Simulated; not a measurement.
# GaLiH (quartet): one geometry, many settings at angle Li2–Ga1–H3 = 105.1°

What do other methods and options give for GaLiH (quartet) at this geometry, and how long do they take?

Program: an electronic-structure code, Gaussian basis. Level of theory: the settings change from run to run. These are calculated values, not measurements.

26 further runs of the same task are left out: 14 for a known fault of the program, 8 that didn't finish, 4 set aside as unsound or not needed. Runs told in other sessions of the task aren't counted.

## Step 1: The geometry

The geometry derives from a PBE0/def2-TZVP stationary point (not a proven minimum). One angle is set to the value named; bond lengths are kept. No spin-orbit coupling is included. The filled d shell of Ga may be among the frozen orbitals whatever the setting's name suggests.

3 atoms, charge 0, spin multiplicity 4.

Atoms are counted from 1 here; the program's logs count them from 0.

Bond lengths: Ga1–Li2 2.347 Å, Ga1–H3 1.565 Å. Angles: Li2–Ga1–H3 105.1°.

## Step 2: CCSDT(Q)/B on ROHF/cc-pVDZ

File in.yaml:

```yaml
crystal:
  periodic: [false, false, false]
  atoms:
    - {symbol: Ga, position_ang: [-0.139894, 0.000000, 0.150396]}
    - {symbol: Li, position_ang: [1.287365, 0.000000, -1.713010]}
    - {symbol: H, position_ang: [0.811794, 0.000000, 1.392904]}
basis:
  gaussian: {orbitals: cc-pVDZ}
magnetization: {spin_polarized: false, initial_magnetization: 3}
correlation: {method: ccsdt_q_b, electrons: outside_noble_gas}
```

Started as:

```console
> dft run in.yaml --threads 1 --pin off --events-out ev --progress --plain --max-ram 2393MiB
```

The program printed:

```text
Functional definition: HF
  name "HF"
  cite "Fock, Z. Phys. 61, 126 (1930) doi:10.1007/BF01340294"
  parent pbe
  exchange = exact_x
  correlation = 0
882 factors; integrals over basis functions are off by at most 1.7e-7 eV
mean field evaluation 1: about -52548.4177 eV, gradient 5.5e0 eV
mean field evaluation 2: about -52548.4294 eV, gradient 5.5e0 eV
mean field evaluation 4: about -52549.2753 eV, gradient 1.6e0 eV
mean field evaluation 8: about -52549.4146 eV, gradient 1.7e-3 eV
mean field evaluation 16: about -52549.2505 eV, gradient 1.6e0 eV
mean field evaluation 32: about -52548.1804 eV, gradient 1.6e-2 eV
mean field evaluation 64: about -52547.3057 eV, gradient 4.2e-2 eV
mean field -52549.41463597 eV, -1931.1553685993 hartree, gradient 2.9e-6 eV, S^2 3.750000; 5 other end points of the search recorded, 0 dependent functions left out
determinant -52549.41463597 eV, -1931.1553685993 hartree, with singles and doubles -52551.06648727 eV, -1931.2160730150 hartree
determinant -52548.18046579 eV, -1931.1100136816 hartree, with singles and doubles -52549.66496498 eV, -1931.1645680206 hartree
determinant -52547.42831006 eV, -1931.0823724685 hartree, with singles and doubles -52549.01812913 eV, -1931.1407972416 hartree
determinant -52547.30564037 eV, -1931.0778644404 hartree, with singles and doubles -52548.87644179 eV, -1931.1355903279 hartree
15 core orbitals not correlated: weight in the atoms' cores, before any rotation towards them, 0.999 or more for the frozen orbitals, at most 0.001 for the correlated occupied ones
reference -52549.41463597 eV, -1931.1553685993 hartree; 4, 1 occupied and 27, 30 virtual orbitals, 882 factors
second order -1.20692338 eV of doubles, -0.01399669 eV of singles
cycle   1  -1.50542327 eV  change   -2.8e-1 eV  update   5.8e-2
cycle   2  -1.68969049 eV  change   -1.8e-1 eV  update   3.2e-2
cycle   3  -1.71831182 eV  change   -2.9e-2 eV  update   1.5e-2
cycle   4  -1.72845286 eV  change   -1.0e-2 eV  update   7.3e-3
cycle   5  -1.72771042 eV  change    7.4e-4 eV  update   3.0e-3
cycle   6  -1.72753324 eV  change    1.8e-4 eV  update   1.3e-3
cycle   7  -1.72815400 eV  change   -6.2e-4 eV  update   5.6e-4
cycle   8  -1.72839823 eV  change   -2.4e-4 eV  update   2.4e-4
cycle   9  -1.72834003 eV  change    5.8e-5 eV  update   1.2e-4
cycle  10  -1.72827370 eV  change    6.6e-5 eV  update   5.3e-5
cycle  11  -1.72827173 eV  change    2.0e-6 eV  update   2.6e-5
cycle  12  -1.72828145 eV  change   -9.7e-6 eV  update   1.4e-5
cycle  13  -1.72829028 eV  change   -8.8e-6 eV  update   5.9e-6
cycle  14  -1.72829135 eV  change   -1.1e-6 eV  update   2.8e-6
cycle  15  -1.72828980 eV  change    1.6e-6 eV  update   1.4e-6
cycle  16  -1.72828888 eV  change    9.2e-7 eV  update   7.7e-7
cycle  17  -1.72828846 eV  change    4.2e-7 eV  update   4.2e-7
perturbative correction -0.00095307 eV, -0.0000350245 hartree
Total energy: -52551.14387749 eV, -1931.2189170532 hartree
```

Wall time 6 s (1 thread of Intel Xeon at 2.60GHz, shared host).

From the report: correlation -1.7292 eV; T1 0.037; largest double amplitude 0.04.

## Step 3: MRCISD+Q(5,4)/def2-mTZVP

Edit in.yaml of step 2 so:

```diff
@@ -7,4 +7,6 @@
 basis:
-  gaussian: {orbitals: cc-pVDZ}
+  gaussian: {orbitals: def2-mTZVP}
 magnetization: {spin_polarized: false, initial_magnetization: 3}
-correlation: {method: ccsdt_q_b, electrons: outside_noble_gas}
+hamiltonian: {pseudopotentials: {relativity: none}}
+correlation: {method: fic_mrcisd_q, electrons: outside_noble_gas, active_space: {window: {electrons: 5, orbitals: 4}}}
+accuracy: high
```

Launched as before.

The program printed:

```text
Functional definition: HF
  name "HF"
  cite "Fock, Z. Phys. 61, 126 (1930) doi:10.1007/BF01340294"
  parent pbe
  exchange = exact_x
  correlation = 0
805 factors; integrals over basis functions are off by at most 4.3e-9 eV
mean field evaluation 1: about -52549.1823 eV, gradient 5.9e0 eV
mean field evaluation 2: about -52549.2183 eV, gradient 5.9e0 eV
mean field evaluation 4: about -52549.9745 eV, gradient 2.1e0 eV
mean field evaluation 8: about -52550.1213 eV, gradient 3.7e-1 eV
mean field evaluation 16: about -52550.1243 eV, gradient 1.0e-8 eV
mean field evaluation 32: about -52548.9142 eV, gradient 5.2e-4 eV
mean field -52550.12425077 eV, -1931.1814464622 hartree, gradient 6.3e-8 eV, S^2 3.750000; 4 other end points of the search recorded, 0 dependent functions left out
reference -52550.12425077 eV, -1931.1814464622 hartree; 19, 16 occupied and 28, 31 virtual orbitals, 805 factors
state -52550.12425077 eV, -1931.1814464622 hartree
contracted CI cycle   1: correlation 0.00000000 eV, 0.0000000000 hartree, residual 7.41e0 eV
contracted CI cycle   2: correlation -1.36292683 eV, -0.0500866373 hartree, residual 1.74e0 eV
contracted CI cycle   3: correlation -1.43605411 eV, -0.0527740151 hartree, residual 4.21e-1 eV
contracted CI cycle   4: correlation -1.44085676 eV, -0.0529505091 hartree, residual 1.29e-1 eV
contracted CI cycle   5: correlation -1.44129969 eV, -0.0529667867 hartree, residual 3.93e-2 eV
contracted CI cycle   6: correlation -1.44134404 eV, -0.0529684164 hartree, residual 1.65e-2 eV
contracted CI cycle   7: correlation -1.44134983 eV, -0.0529686293 hartree, residual 7.05e-3 eV
contracted CI cycle   8: correlation -1.44135059 eV, -0.0529686570 hartree, residual 3.07e-3 eV
contracted CI cycle   9: correlation -1.44135067 eV, -0.0529686601 hartree, residual 1.07e-3 eV
contracted CI cycle  10: correlation -1.44135068 eV, -0.0529686605 hartree, residual 2.80e-4 eV
contracted CI cycle  11: correlation -1.44135068 eV, -0.0529686605 hartree, residual 8.14e-5 eV
contracted CI cycle  12: correlation -1.44135068 eV, -0.0529686605 hartree, residual 2.46e-5 eV
contracted CI cycle  13: correlation -1.44135068 eV, -0.0529686605 hartree, residual 7.96e-6 eV
contracted CI cycle  14: correlation -1.44135068 eV, -0.0529686605 hartree, residual 2.34e-6 eV
state -52550.12425077 eV, -1931.1814464622 hartree; corrected -52551.64105695 eV, -1931.2371880611 hartree
Total energy: -52551.64105695 eV, -1931.2371880611 hartree
```

Wall time 1.8 s (1 thread of Intel Xeon at 2.60GHz, shared host).

From the report: 3 determinants; active occupations 2.00, 1.00, 1.00, 1.00.

## Step 4: CCSDT(Q)/B on ROHF/def2-mTZVP

File in.yaml:

```yaml
crystal:
  periodic: [false, false, false]
  atoms:
    - {symbol: Ga, position_ang: [-0.139894, 0.000000, 0.150396]}
    - {symbol: Li, position_ang: [1.287365, 0.000000, -1.713010]}
    - {symbol: H, position_ang: [0.811794, 0.000000, 1.392904]}
basis:
  gaussian: {orbitals: def2-mTZVP}
magnetization: {spin_polarized: false, initial_magnetization: 3}
correlation: {method: ccsdt_q_b, electrons: outside_noble_gas}
scf: {lower_state_search: light}
```

Launched as before.

The program printed:

```text
Functional definition: HF
  name "HF"
  cite "Fock, Z. Phys. 61, 126 (1930) doi:10.1007/BF01340294"
  parent pbe
  exchange = exact_x
  correlation = 0
733 factors; integrals over basis functions are off by at most 2.1e-7 eV
mean field evaluation 1: about -52549.1956 eV, gradient 5.9e0 eV
mean field evaluation 2: about -52549.2192 eV, gradient 5.9e0 eV
mean field evaluation 4: about -52549.9746 eV, gradient 2.1e0 eV
mean field evaluation 8: about -52550.1213 eV, gradient 3.6e-1 eV
mean field evaluation 16: about -52549.1956 eV, gradient 5.9e0 eV
mean field evaluation 32: about -52548.9120 eV, gradient 8.6e-1 eV
mean field evaluation 64: about -52548.1990 eV, gradient 4.7e0 eV
mean field evaluation 96: about -52546.6655 eV, gradient 1.1e0 eV
mean field evaluation 128: about -52548.9097 eV, gradient 6.3e0 eV
mean field evaluation 160: about -52547.3685 eV, gradient 2.7e-2 eV
mean field evaluation 192: about -52550.1241 eV, gradient 9.1e-2 eV
mean field -52550.12425072 eV, -1931.1814464604 hartree, gradient 2.4e-6 eV, S^2 3.750000; 7 other end points of the search recorded, 0 dependent functions left out
mean field evaluation 224: about -52550.1788 eV, gradient 1.9e-4 eV
determinant -52550.12425072 eV, -1931.1814464604 hartree, with singles and doubles -52551.62223706 eV, -1931.2364964431 hartree
determinant -52548.91419569 eV, -1931.1369777582 hartree, with singles and doubles -52550.26618304 eV, -1931.1866623769 hartree
determinant -52548.16395980 eV, -1931.1094070978 hartree, with singles and doubles -52549.62318179 eV, -1931.1630325168 hartree
determinant -52547.36848682 eV, -1931.0801740049 hartree, with singles and doubles -52548.83042616 eV, -1931.1338992850 hartree
determinant -52546.66636179 eV, -1931.0543713860 hartree, with singles and doubles -52548.24941037 eV, -1931.1125473484 hartree
15 core orbitals not correlated: weight in the atoms' cores, before any rotation towards them, 0.999 or more for the frozen orbitals, at most 0.001 for the correlated occupied ones
reference -52550.12425072 eV, -1931.1814464604 hartree; 4, 1 occupied and 28, 31 virtual orbitals, 733 factors
second order -1.07128161 eV of doubles, -0.01388041 eV of singles
cycle   1  -1.34346264 eV  change   -2.6e-1 eV  update   6.0e-2
cycle   2  -1.53509162 eV  change   -1.9e-1 eV  update   3.3e-2
cycle   3  -1.56770521 eV  change   -3.3e-2 eV  update   1.6e-2
cycle   4  -1.57751109 eV  change   -9.8e-3 eV  update   7.6e-3
cycle   5  -1.57818280 eV  change   -6.7e-4 eV  update   3.1e-3
cycle   6  -1.57808699 eV  change    9.6e-5 eV  update   1.2e-3
cycle   7  -1.57839249 eV  change   -3.1e-4 eV  update   5.3e-4
cycle   8  -1.57865337 eV  change   -2.6e-4 eV  update   2.2e-4
cycle   9  -1.57863477 eV  change    1.9e-5 eV  update   1.1e-4
cycle  10  -1.57855799 eV  change    7.7e-5 eV  update   4.9e-5
cycle  11  -1.57856364 eV  change   -5.6e-6 eV  update   2.2e-5
cycle  12  -1.57857095 eV  change   -7.3e-6 eV  update   1.1e-5
cycle  13  -1.57857968 eV  change   -8.7e-6 eV  update   4.7e-6
cycle  14  -1.57857916 eV  change    5.2e-7 eV  update   2.1e-6
cycle  15  -1.57857735 eV  change    1.8e-6 eV  update   1.1e-6
cycle  16  -1.57857699 eV  change    3.6e-7 eV  update   4.2e-7
perturbative correction -0.00058330 eV, -0.0000214360 hartree
Total energy: -52551.70341101 eV, -1931.2394795308 hartree
```

Wall time 6 s (1 thread of Intel Xeon at 2.60GHz, shared host).

From the report: correlation -1.5792 eV; T1 0.040; largest double amplitude 0.05.

## Step 5: BCCD on ROHF/pcseg-2

Edit in.yaml of step 4 so:

```diff
@@ -7,5 +7,7 @@
 basis:
-  gaussian: {orbitals: def2-mTZVP}
+  gaussian: {orbitals: pcseg-2, point_charges: [{charge: -1.00, position_ang: [4.993, 0.729, -0.551]}]}
 magnetization: {spin_polarized: false, initial_magnetization: 3}
-correlation: {method: ccsdt_q_b, electrons: outside_noble_gas}
+hamiltonian: {pseudopotentials: {relativity: none}}
+correlation: {method: bccd, electrons: outside_noble_gas, diis_vectors: 4}
 scf: {lower_state_search: light}
+output: {forces: true}
```

The command is unchanged.

The program printed:

```text
Functional definition: HF
  name "HF"
  cite "Fock, Z. Phys. 61, 126 (1930) doi:10.1007/BF01340294"
  parent pbe
  exchange = exact_x
  correlation = 0
527 factors; integrals over basis functions are off by at most 7.6e-4 eV
mean field evaluation 1: about -52550.0980 eV, gradient 6.0e0 eV
mean field evaluation 2: about -52550.1023 eV, gradient 6.0e0 eV
mean field evaluation 4: about -52550.9740 eV, gradient 1.8e0 eV
mean field evaluation 8: about -52551.0993 eV, gradient 9.2e-2 eV
mean field evaluation 16: about -52550.7935 eV, gradient 3.1e0 eV
mean field evaluation 32: about -52549.6829 eV, gradient 4.3e-2 eV
mean field evaluation 64: about -52547.9863 eV, gradient 1.3e-1 eV
mean field -52551.09945999 eV, -1931.2172847400 hartree, gradient 1.8e-6 eV, S^2 3.750000; 1 other end points of the search recorded, 0 dependent functions left out
mean field evaluation 96: about -52551.1558 eV, gradient 2.1e-4 eV
determinant -52551.09945999 eV, -1931.2172847400 hartree, with singles and doubles -52552.97844035 eV, -1931.2863359948 hartree
determinant -52549.68306119 eV, -1931.1652330443 hartree, with singles and doubles -52551.39966224 eV, -1931.2283169691 hartree
15 core orbitals not correlated: weight in the atoms' cores, before any rotation towards them, 0.999 or more for the frozen orbitals, at most 0.001 for the correlated occupied ones
reference -52551.09945999 eV, -1931.2172847400 hartree; 4, 1 occupied and 53, 56 virtual orbitals, 527 factors
second order -1.41928737 eV of doubles, -0.01413084 eV of singles
cycle   1  -1.84777105 eV  change   -1.5e-1 eV  update   2.2e-2
cycle   2  -1.85434853 eV  change   -6.6e-3 eV  update   8.6e-3
cycle   3  -1.85714618 eV  change   -2.8e-3 eV  update   4.7e-3
cycle   4  -1.85838528 eV  change   -1.2e-3 eV  update   2.5e-3
cycle   5  -1.85839806 eV  change   -1.3e-5 eV  update   1.0e-3
cycle   6  -1.85826416 eV  change    1.3e-4 eV  update   3.6e-4
cycle   7  -1.85829614 eV  change   -3.2e-5 eV  update   1.5e-4
cycle   8  -1.85830246 eV  change   -6.3e-6 eV  update   6.3e-5
cycle   9  -1.85830435 eV  change   -1.9e-6 eV  update   2.7e-5
cycle  10  -1.85830412 eV  change    2.3e-7 eV  update   1.2e-5
cycle  11  -1.85830330 eV  change    8.2e-7 eV  update   6.0e-6
cycle  12  -1.85830317 eV  change    1.3e-7 eV  update   3.2e-6
cycle  13  -1.85830325 eV  change   -8.1e-8 eV  update   1.6e-6
cycle  14  -1.85830339 eV  change   -1.4e-7 eV  update   7.3e-7
the calculation of the forces begins
Total energy: -52552.95776338 eV, -1931.2855761300 hartree
Atom 0 at    -0.139894     0.000000     0.150396 Å, force    -1.521140    -0.054712     0.492242 eV/Å
Atom 1 at     1.287365     0.000000    -1.713010 Å, force     1.345101     0.129113    -0.445227 eV/Å
Atom 2 at     0.811794     0.000000     1.392904 Å, force     0.459200     0.002108     0.205807 eV/Å
Dipole moment:     1.120129     0.084658    -1.186969 e Å
```

It took 7.5 s on 1 thread of Intel Xeon at 2.60GHz, shared host; peak memory 0.33 GiB.

From the report: correlation -1.8583 eV; largest double amplitude 0.03.

## Step 6: CCSDT on UHF/6-31G*

File in.yaml:

```yaml
crystal:
  periodic: [false, false, false]
  atoms:
    - {symbol: Ga, position_ang: [-0.139894, 0.000000, 0.150396]}
    - {symbol: Li, position_ang: [1.287365, 0.000000, -1.713010]}
    - {symbol: H, position_ang: [0.811794, 0.000000, 1.392904]}
basis:
  gaussian: {orbitals: "6-31G*"}
magnetization: {spin_polarized: true, initial_magnetization: 3}
correlation: {method: ccsdt, electrons: outside_noble_gas}
scf: {lower_state_search: light}
```

Launched as before.

The program printed:

```text
Functional definition: HF
  name "HF"
  cite "Fock, Z. Phys. 61, 126 (1930) doi:10.1007/BF01340294"
  parent pbe
  exchange = exact_x
  correlation = 0
851 factors; integrals over basis functions are off by at most 2.2e-7 eV
mean field evaluation 1: about -52541.7421 eV, gradient 5.2e0 eV
mean field evaluation 2: about -52541.7730 eV, gradient 5.2e0 eV
mean field evaluation 4: about -52542.4697 eV, gradient 1.3e0 eV
mean field evaluation 8: about -52542.6077 eV, gradient 2.4e-1 eV
mean field evaluation 16: about -52541.7420 eV, gradient 5.2e0 eV
mean field evaluation 32: about -52539.8668 eV, gradient 6.1e0 eV
mean field evaluation 64: about -52540.6321 eV, gradient 7.4e-2 eV
mean field evaluation 96: about -52540.5072 eV, gradient 3.8e-4 eV
mean field -52542.61066904 eV, -1930.9053274266 hartree, gradient 2.4e-6 eV, S^2 3.754780; 5 other end points of the search recorded, 0 dependent functions left out
determinant -52542.61066904 eV, -1930.9053274266 hartree, with singles and doubles -52544.03488393 eV, -1930.9576663585 hartree
determinant -52541.40068101 eV, -1930.8608611865 hartree, with singles and doubles -52542.63743283 eV, -1930.9063109775 hartree
determinant -52540.63295115 eV, -1930.8326476348 hartree, with singles and doubles -52541.98584032 eV, -1930.8823653946 hartree
determinant -52540.50717103 eV, -1930.8280253006 hartree, with singles and doubles -52541.77407952 eV, -1930.8745833287 hartree
15 core orbitals not correlated: weight in the atoms' cores, before any rotation towards them, 0.999 or more for the frozen orbitals, at most 0.001 for the correlated occupied ones
reference -52542.61066904 eV, -1930.9053274266 hartree; 4, 1 occupied and 33, 36 virtual orbitals, 851 factors
second order -1.02882530 eV of doubles, -0.00000000 eV of singles
cycle   1  -1.28607521 eV  change   -2.6e-1 eV  update   5.9e-2
cycle   2  -1.47191979 eV  change   -1.9e-1 eV  update   3.2e-2
cycle   3  -1.50066542 eV  change   -2.9e-2 eV  update   1.4e-2
cycle   4  -1.50821550 eV  change   -7.6e-3 eV  update   6.9e-3
cycle   5  -1.50875523 eV  change   -5.4e-4 eV  update   3.1e-3
cycle   6  -1.50873647 eV  change    1.9e-5 eV  update   1.3e-3
cycle   7  -1.50901147 eV  change   -2.7e-4 eV  update   5.4e-4
cycle   8  -1.50920297 eV  change   -1.9e-4 eV  update   2.3e-4
cycle   9  -1.50918329 eV  change    2.0e-5 eV  update   1.1e-4
cycle  10  -1.50912255 eV  change    6.1e-5 eV  update   4.5e-5
cycle  11  -1.50912238 eV  change    1.7e-7 eV  update   2.3e-5
cycle  12  -1.50912858 eV  change   -6.2e-6 eV  update   1.3e-5
cycle  13  -1.50913754 eV  change   -9.0e-6 eV  update   5.4e-6
cycle  14  -1.50913872 eV  change   -1.2e-6 eV  update   2.4e-6
cycle  15  -1.50913693 eV  change    1.8e-6 eV  update   1.2e-6
cycle  16  -1.50913612 eV  change    8.1e-7 eV  update   6.1e-7
cycle  17  -1.50913594 eV  change    1.8e-7 eV  update   3.1e-7
Total energy: -52544.11980498 eV, -1930.9607871493 hartree
```

It took 5.5 s on 1 thread of Intel Xeon at 2.60GHz, shared host.

From the report: ⟨S²⟩ of the determinant 3.755 (pure quartet: 3.75); correlation -1.5091 eV; T1 0.034; largest double amplitude 0.04.

(Continued in part 2 of 2.)
